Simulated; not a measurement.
# WC(100): molecular dynamics, part 2 of 2

Aim: see how the atoms of the slab or sheet move when hot. The start is relaxed first. Runs: 300 steps of 1 fs at constant energy, with velocities drawn for 600 K; 200 steps of 1 fs under a Nosé-Hoover thermostat at 450 K. The slab cell is 2×2.

DFT LDA, plane waves, PAW, scalar-relativistic, no spin polarisation. The steps go on from the part before.

## Step 8: Run 2


200 steps of 1 fs under a Nosé-Hoover thermostat at 450 K, starting from the last frame of an earlier run, with new velocities.

File input.yaml:

```yaml
crystal:
  lattice:
    - [5.72186, 0.0, 0.0]
    - [0.0, 5.61324, 0.0]
    - [0.0, 0.0, 17.129397]
  atoms:
    - { symbol: W, position: [0.0, 0.0, 0.0583792] }
    - { symbol: C, position: [0.50056969, 0.22567495, 0.14144504] }
    - { symbol: W, position: [0.27696825, 0.02768904, 0.20757722] }
    - { symbol: C, position: [0.55337321, 0.29334617, 0.26890055] }
    - { symbol: W, position: [0.0, 0.5, 0.0583792] }
    - { symbol: C, position: [0.49210615, 0.69448289, 0.14924331] }
    - { symbol: W, position: [0.20798848, 0.52427, 0.21415011] }
    - { symbol: C, position: [-0.08999025, 0.72052191, 0.26101136] }
    - { symbol: W, position: [0.5, 0.0, 0.0583792] }
    - { symbol: C, position: [0.97955874, 0.23318614, 0.1409988] }
    - { symbol: W, position: [0.78449902, 0.00407539, 0.20753155] }
    - { symbol: C, position: [1.02509059, 0.24970705, 0.26140501] }
    - { symbol: W, position: [0.5, 0.5, 0.0583792] }
    - { symbol: C, position: [0.98601199, 0.74716839, 0.13635425] }
    - { symbol: W, position: [0.75339092, 0.48889409, 0.20210284] }
    - { symbol: C, position: [0.50221915, 0.74588957, 0.23778813] }
basis:
  ecutwfc: 420.0
kpoints:
  mp_grid: { grid: [3, 3, 1] }
hamiltonian:
  xc: lda
  pseudopotentials: { kind: paw, paw: { folder: soft_1 } }
scf:
  occupations: { method: fermi_dirac, width: 0.05 }
  lower_state_search: "off"
  max_iter: 80
md:
  timestep: 1
  n_steps: 200
  ensemble: nvt_nose_hoover
  temperature: 450.0
  initial_velocities: maxwell_boltzmann
  seed: 748556
  nose_hoover: { tau: 10.0, chain_length: 1 }
  constraints: [{ sites: [0, 4, 8, 12] }]
```

Started as:

```sh
> dft run input.yaml --threads 2 --pin off --max-ram 5120MiB --backend cpu --events-out ev --progress --plain --runs-dir out
```

Standard output (excerpt; [...] marks lines left out):

```text
Warning: md: disabling space-group detection — thermal motion breaks the input geometry's symmetry, so no spatial operation reduces the k-mesh or symmetrises the density; time reversal is kept, so that k and −k are solved as one point where they differ and the mesh holds both, and exact [...]
Warning: <dir> the record states the generating functional pbe (its physics header spells it `PBE`), which answers neither for hamiltonian.xc's functional nor for the lda family's — results may be inconsistent (PPs are generated against a specific XC)
[...]
Warning: RAYON_NUM_THREADS=2 ignored (pool sized by the plan → 2); use --threads N
[...]
Pseudopotentials: kind: paw
Pseudopotential: W, paw, valence charge 14, recommended cutoff 420 eV (normal), <dir>
Pseudopotential: C, paw, valence charge 4, recommended cutoff 420 eV (normal), <dir>
Functional definition: SPW92
[...]
Crystal: 16 atoms, lattice volume = 550.165 Å³
Basis set: ecut = 420 eV, 10805 PW (Γ)
Bands: 88, of which v1, the nominal top of the filled ones, is band 72 counted from 1 (71 counted from 0)
Symmetry: 1 space group operations
k-points: 5 of 9 (time reversal used)
[...]
SCF iter   1: F=—  HF=-82981.775833 eV  |F-HF|=—  |Δ(HF+E_count)|=         —  Δρ=8.60e-2  dr2=1.36e2  ethr=3.10e-3  ⟨swp⟩=9.6  Hψ=2189  notcnv=0  defer=2
[...]
md step     0: t =     0.00 fs  T =   450.0 K  F+E_penalty+E_count = -82965.14293500 eV  E_kin = 0.698004 eV  conserved = -82964.44493101 eV  (12 SCF iters)
[...]
md step     8: t =     8.00 fs  T =  1071.2 K  F+E_penalty+E_count = -82966.47649993 eV  E_kin = 1.661620 eV  conserved = -82964.44842313 eV  (3 SCF iters)
[...]
md step    16: t =    16.00 fs  T =   574.3 K  F+E_penalty+E_count = -82967.83595313 eV  E_kin = 0.890863 eV  conserved = -82964.45076496 eV  (4 SCF iters)
[...]
md step    24: t =    24.00 fs  T =   245.5 K  F+E_penalty+E_count = -82968.51640239 eV  E_kin = 0.380786 eV  conserved = -82964.45203510 eV  (3 SCF iters)
[...]
md step    32: t =    32.00 fs  T =   206.1 K  F+E_penalty+E_count = -82968.97127751 eV  E_kin = 0.319717 eV  conserved = -82964.45256257 eV  (3 SCF iters)
md step    33: t =    33.00 fs  T =   209.2 K  F+E_penalty+E_count = -82969.02267363 eV  E_kin = 0.324546 eV  conserved = -82964.45262281 eV  (3 SCF iters)
md step    34: t =    34.00 fs  T =   213.4 K  F+E_penalty+E_count = -82969.07303682 eV  E_kin = 0.331030 eV  conserved = -82964.45268533 eV  (3 SCF iters)
```

## Step 9: The output, continued: dynamics from the last frame of the run before

Output, continued (excerpt; [...] marks lines left out):

```text
md step    35: t =    35.00 fs  T =   218.5 K  F+E_penalty+E_count = -82969.12222043 eV  E_kin = 0.338895 eV  conserved = -82964.45275027 eV  (3 SCF iters)
[...]
md step    47: t =    47.00 fs  T =   292.2 K  F+E_penalty+E_count = -82969.52631047 eV  E_kin = 0.453277 eV  conserved = -82964.45329614 eV  (3 SCF iters)
[...]
md step    59: t =    59.00 fs  T =   490.2 K  F+E_penalty+E_count = -82969.70438772 eV  E_kin = 0.760303 eV  conserved = -82964.45317831 eV  (2 SCF iters)
[...]
md step    71: t =    71.00 fs  T =   606.4 K  F+E_penalty+E_count = -82969.91499496 eV  E_kin = 0.940538 eV  conserved = -82964.45293808 eV  (3 SCF iters)
[...]
md step    83: t =    83.00 fs  T =   375.9 K  F+E_penalty+E_count = -82970.19217669 eV  E_kin = 0.583012 eV  conserved = -82964.45352344 eV  (3 SCF iters)
[...]
NSCF: frozen V_eff on 5 k-points
[...]
SCF converged after 7 iterations
Free energy (F): -82969.753984 eV
[...]
E sigma→0 (E₀):  -82969.716479 eV
Entropy (-TS):   -0.075010 eV (-4.688 meV/atom)
Fermi energy:    2.746015 eV
[...]
--- Forces (eV/Å), atoms counted from 1 ---
  atom   1  W     -0.15912580    -0.65563598    -1.32549803
  atom   2  C      0.21639899    -0.08358124     1.12245247
  atom   3  W      0.90509481     1.09408602     0.77682495
  atom   4  C      0.45357135    -0.35278735     0.05335140
  atom   5  W     -0.14802921    -0.97285526    -0.86730368
  atom   6  C      0.57046988     0.12472786     0.23048591
  atom   7  W     -0.72780209     1.64963535     1.22635793
  atom   8  C     -0.45343772     0.19966600     0.71714694
[...]
--- Band table (eV; the first three rows and the last of 5) ---
[...]
--- MD trajectory: 200 steps, t = 0.0 → 200.0 fs ---
  final state: T = 214.5 K   F+E_penalty+E_count = -82969.75398364 eV   E_kin = 0.332748 eV
  conserved energy: peak-to-peak 8.808e-3 eV (5.505e-4 eV/atom) over 200.0 fs
```

Run time: 6.8 min. Hardware: 2 threads of AMD EPYC 9R45 (Zen 5), shared host; peak memory 1.1 GiB.

## Step 10: What the atoms did

One step in 8; energies are changes from step 0; msd is the mean square displacement from the start, of the atoms that may move:

```csv
time (fs),T (K),potential energy change (meV/atom),conserved energy change (meV/atom),msd C (Å²),msd W (Å²)
0.0,450,0.0,0.00,0.000,0.000
8.0,1071,-83.3,-0.22,0.011,0.000
16.0,574,-168.3,-0.36,0.047,0.001
24.0,245,-210.8,-0.44,0.076,0.001
32.0,206,-239.3,-0.48,0.091,0.002
40.0,251,-262.4,-0.51,0.103,0.002
48.0,298,-274.8,-0.52,0.119,0.003
56.0,408,-281.3,-0.51,0.141,0.006
64.0,606,-290.5,-0.51,0.160,0.011
72.0,594,-299.9,-0.50,0.166,0.019
80.0,440,-312.9,-0.53,0.160,0.028
88.0,296,-317.7,-0.54,0.151,0.037
96.0,293,-320.9,-0.54,0.146,0.046
104.0,404,-321.6,-0.54,0.145,0.056
112.0,503,-312.4,-0.52,0.150,0.069
120.0,527,-300.0,-0.51,0.157,0.085
128.0,457,-288.6,-0.52,0.160,0.102
136.0,392,-279.2,-0.50,0.158,0.119
144.0,462,-277.8,-0.53,0.149,0.134
152.0,404,-263.2,-0.50,0.143,0.146
160.0,344,-245.8,-0.47,0.145,0.154
168.0,512,-238.8,-0.46,0.155,0.157
176.0,758,-239.9,-0.40,0.173,0.153
184.0,721,-270.4,-0.52,0.186,0.145
192.0,286,-278.7,-0.52,0.190,0.137
200.0,215,-288.2,-0.55,0.182,0.129
```

time (fs), T (K) and a bar:
```
      0.0        450 ########
      9.0       1084 ##############################
     17.0        503 ##########
     26.0        221 
     35.0        218 
     43.0        270 ##
     52.0        333 ####
     61.0        545 ###########
     70.0        616 ##############
     78.0        484 #########
     87.0        308 ###
     96.0        293 ###
    104.0        404 #######
    113.0        511 ##########
    122.0        518 ##########
    130.0        432 ########
    139.0        409 #######
    148.0        459 ########
    157.0        343 ####
    165.0        426 #######
    174.0        702 #################
    183.0        768 ###################
    191.0        320 ####
    200.0        215
```

Bonds that form or break, judged by distance (formed within 1.15 times the sum of covalent radii and held on average over 12 fs, broken when stretched by half; pairs already stretched at the start don't count as bonds):

```csv
time (fs),bond,event
42.0,C2–C4,forms
45.0,C10–C12,forms
69.0,C8–C14,forms
```

## Step 11: Snapshots as a file

Extended XYZ, with forces in eV/Å:

```xyz
16
Lattice="5.722 0.000 0.000 0.000 5.613 0.000 0.000 0.000 17.129" Properties=species:S:1:pos:R:3:forces:R:3 pbc="T T T" time_fs=33.0 T=209 dE=-3.8797
W     0.000    0.000    1.000   -0.079    0.271    0.461
C     2.792    1.477    2.472    0.291   -0.558    0.511
W     1.582    0.149    3.553   -2.079   -1.035   -0.230
C     2.979    1.353    4.308   -0.340    1.329   -1.041
W     0.000    2.807    1.000   -0.184   -0.120    0.571
C     2.797    4.223    2.475    0.406   -0.336    0.316
W     1.198    2.945    3.616    3.245   -1.138   -0.950
C    -0.038    4.250    4.417   -0.383    0.435   -0.623
W     2.861    0.000    1.000   -0.025    0.383    0.748
C     5.711    1.417    2.498    0.199   -0.137    0.142
W     4.438    0.017    3.566   -1.210   -0.703   -0.178
C     5.780    1.371    4.281   -0.115    0.704   -0.480
W     2.861    2.807    1.000   -0.074    0.340    0.289
C     5.654    4.214    2.462    0.444   -0.136   -0.106
W     4.305    2.771    3.488   -0.481    0.933    0.863
C     2.847    4.210    4.035    0.384   -0.232   -0.293
16
Lattice="5.722 0.000 0.000 0.000 5.613 0.000 0.000 0.000 17.129" Properties=species:S:1:pos:R:3:forces:R:3 pbc="T T T" time_fs=67.0 T=629 dE=-4.6911
W     0.000    0.000    1.000    0.243    0.571    0.360
C     2.943    1.408    2.424   -0.282    0.347    1.079
W     1.494    0.102    3.542   -1.473   -0.794   -0.947
C     2.801    1.537    4.009    1.706   -1.055    0.441
W     0.000    2.807    1.000    0.004    0.653    0.634
C     2.902    4.220    2.476   -0.255   -0.042    0.288
W     1.306    2.913    3.570    1.097   -0.686   -1.462
C     0.043    4.282    4.197   -0.848    0.266    0.480
W     2.861    0.000    1.000    0.213   -0.132    0.204
C     5.811    1.438    2.489   -0.320   -0.149    0.182
W     4.389    0.008    3.547   -0.478    0.702   -1.056
C     5.744    1.413    4.198   -0.346    0.540    0.187
W     2.861    2.807    1.000    0.332    0.424   -0.004
C     5.801    4.286    2.494   -0.563   -0.601    0.081
W     4.311    2.821    3.502    0.826    0.479   -0.675
C     2.881    4.274    4.064    0.143   -0.525    0.209
16
Lattice="5.722 0.000 0.000 0.000 5.613 0.000 0.000 0.000 17.129" Properties=species:S:1:pos:R:3:forces:R:3 pbc="T T T" time_fs=100.0 T=343 dE=-5.1578
W     0.000    0.000    1.000    0.005    0.015    0.397
C     2.876    1.416    2.510    0.016   -0.074   -0.822
W     1.372    0.035    3.508    0.160   -0.324   -0.070
C     2.873    1.432    4.048   -0.006   -0.194    0.076
W     0.000    2.807    1.000    0.062   -0.257    0.087
C     2.848    4.228    2.514    0.122    0.082   -0.409
W     1.431    2.863    3.496   -0.787   -0.390    0.083
C     0.018    4.234    4.205    0.066    0.193   -0.151
W     2.861    0.000    1.000    0.056    0.264    0.785
C     5.755    1.401    2.514   -0.210    0.351   -0.385
W     4.339    0.021    3.495    0.248    0.053    0.026
C     5.720    1.476    4.189   -0.010   -0.625   -0.260
W     2.861    2.807    1.000    0.056    0.199    0.709
C     5.722    4.186    2.471    0.092    0.852    0.178
W     4.349    2.880    3.492    0.080   -0.806    0.114
C     2.874    4.215    4.125    0.051    0.660   -0.358
16
Lattice="5.722 0.000 0.000 0.000 5.613 0.000 0.000 0.000 17.129" Properties=species:S:1:pos:R:3:forces:R:3 pbc="T T T" time_fs=133.0 T=402 dE=-4.5083
W     0.000    0.000    1.000   -0.366    0.231   -0.600
C     2.781    1.362    2.489    0.334    0.094   -0.753
W     1.257   -0.049    3.453    1.769    1.293    0.086
C     2.940    1.379    4.023   -1.471    0.824    0.608
W     0.000    2.807    1.000   -0.027    0.861   -1.022
C     2.853    4.234    2.403    0.072   -0.109    0.274
W     1.525    2.779    3.411   -2.186    0.197    0.432
C    -0.028    4.202    4.209    0.382    0.428    0.093
W     2.861    0.000    1.000   -0.273    0.455   -0.896
C     5.600    1.458    2.396    0.710   -0.893    1.022
W     4.293    0.045    3.428    0.897   -0.886    0.261
C     5.722    1.471    4.008    0.602   -0.679    0.529
W     2.861    2.807    1.000    0.073   -0.288   -0.409
C     5.675    4.238    2.466    0.622   -0.528   -0.406
W     4.396    2.893    3.482   -1.283   -0.856   -0.331
C     2.833    4.256    3.903    0.146   -0.143    1.114
16
Lattice="5.722 0.000 0.000 0.000 5.613 0.000 0.000 0.000 17.129" Properties=species:S:1:pos:R:3:forces:R:3 pbc="T T T" time_fs=167.0 T=482 dE=-3.8319
W     0.000    0.000    1.000   -0.347    0.113   -1.541
C     2.927    1.445    2.417   -0.128   -1.351    0.536
W     1.234   -0.116    3.391    3.086    1.621    2.817
C     2.850    1.307    4.032    0.010    1.236   -0.679
W     0.000    2.807    1.000    0.011   -0.532   -1.567
C     2.947    4.194    2.526   -0.762    0.141   -1.084
W     1.524    2.688    3.326   -1.462    1.468    3.282
C    -0.059    4.161    4.178    0.588    0.446   -0.455
W     2.861    0.000    1.000    0.223   -0.419   -0.915
C     5.805    1.418    2.455   -0.899   -0.435    0.005
W     4.252    0.037    3.364    0.972   -0.933    1.497
C     5.701    1.344    4.183    0.542    0.590   -0.932
W     2.861    2.807    1.000    0.539    0.622   -1.127
C     5.874    4.167    2.391   -1.366   -0.718    0.103
W     4.392    2.844    3.464   -0.881   -1.115    0.799
C     2.842    4.236    4.090   -0.125   -0.733   -0.740
16
Lattice="5.722 0.000 0.000 0.000 5.613 0.000 0.000 0.000 17.129" Properties=species:S:1:pos:R:3:forces:R:3 pbc="T T T" time_fs=200.0 T=215 dE=-4.6110
W     0.000    0.000    1.000   -0.159   -0.656   -1.325
C     2.873    1.377    2.385    0.216   -0.084    1.123
W     1.359   -0.135    3.412    0.905    1.094    0.777
C     2.806    1.334    4.001    0.454   -0.353    0.053
W     0.000    2.807    1.000   -0.148   -0.973   -0.867
C     2.765    4.166    2.422    0.571    0.125    0.231
W     1.437    2.645    3.337   -0.728    1.650    1.226
C     0.022    4.113    3.978   -0.453    0.200    0.717
W     2.861    0.000    1.000   -0.462   -0.851   -1.673
C     5.694    1.315    2.470    0.257    1.041   -0.396
W     4.248   -0.027    3.357    0.249   -0.107    1.479
C     5.726    1.312    4.082   -0.602   -0.037    0.127
W     2.861    2.807    1.000    0.024   -0.415   -1.653
C     5.570    4.185    2.428    0.864   -0.371   -0.227
W     4.338    2.735    3.466   -0.750   -0.343    0.048
C     2.866    4.122    3.972   -0.237    0.081    0.361
```

On run 2: Against a set 450 K the second half averages 468 K with a spread of 143 K (in equilibrium 12 atoms would scatter by about 106 K, over a far longer run). A thermostat time of 10 fs is as short as the fastest vibrations or shorter, so the thermostat can drive swings of its own. The conserved energy strays from its start by at most 0.55 meV/atom, 1.2 % of the mean kinetic energy, which is good for a step of 1 fs. Bonds change: the first event comes at 42.0 fs (C2–C4 forms). The farthest move is 0.82 Å against a mean nearest distance of 1.9 Å: a large displacement, and the run is too short to tell whether atoms leave their places.

## Step 12: What came out

What follows sums up all 2 parts.

| quantity | value |
| --- | --- |
| relaxation of the start | 6 moves, 2.477 eV lower |
| run 1: length | 300 steps of 1 fs |
| run 1: temperature, first and last step | 600 and 2336 K |
| run 1: temperature, second half | mean 2556 K, from 1145 to 4346 K |
| run 1: potential energy, second half | -190 meV/atom from this run's first step |
| run 1: largest change of the total energy | 0.75 meV/atom |
| run 1: mean square displacement, second half | C 1.4, W 0.023 Å² |
| run 2: length | 200 steps of 1 fs |
| run 2: temperature, first and last step | 450 and 215 K |
| run 2: temperature, second half | mean 468 K, from 212 to 826 K |
| run 2: potential energy, second half | -277 meV/atom from this run's first step |
| run 2: largest change of the conserved energy | 0.55 meV/atom |
| run 2: mean square displacement, second half | C 0.160, W 0.121 Å² |

In words: Mean temperatures of the second halves: 2556 K, 468 K. Bonds changed in run 1, run 2. In the last run: the farthest move is 0.82 Å against a mean nearest distance of 1.9 Å: a large displacement, and the run is too short to tell whether atoms leave their places. A run of 200 fs with 16 atoms shows the motion but fixes no equilibrium value.
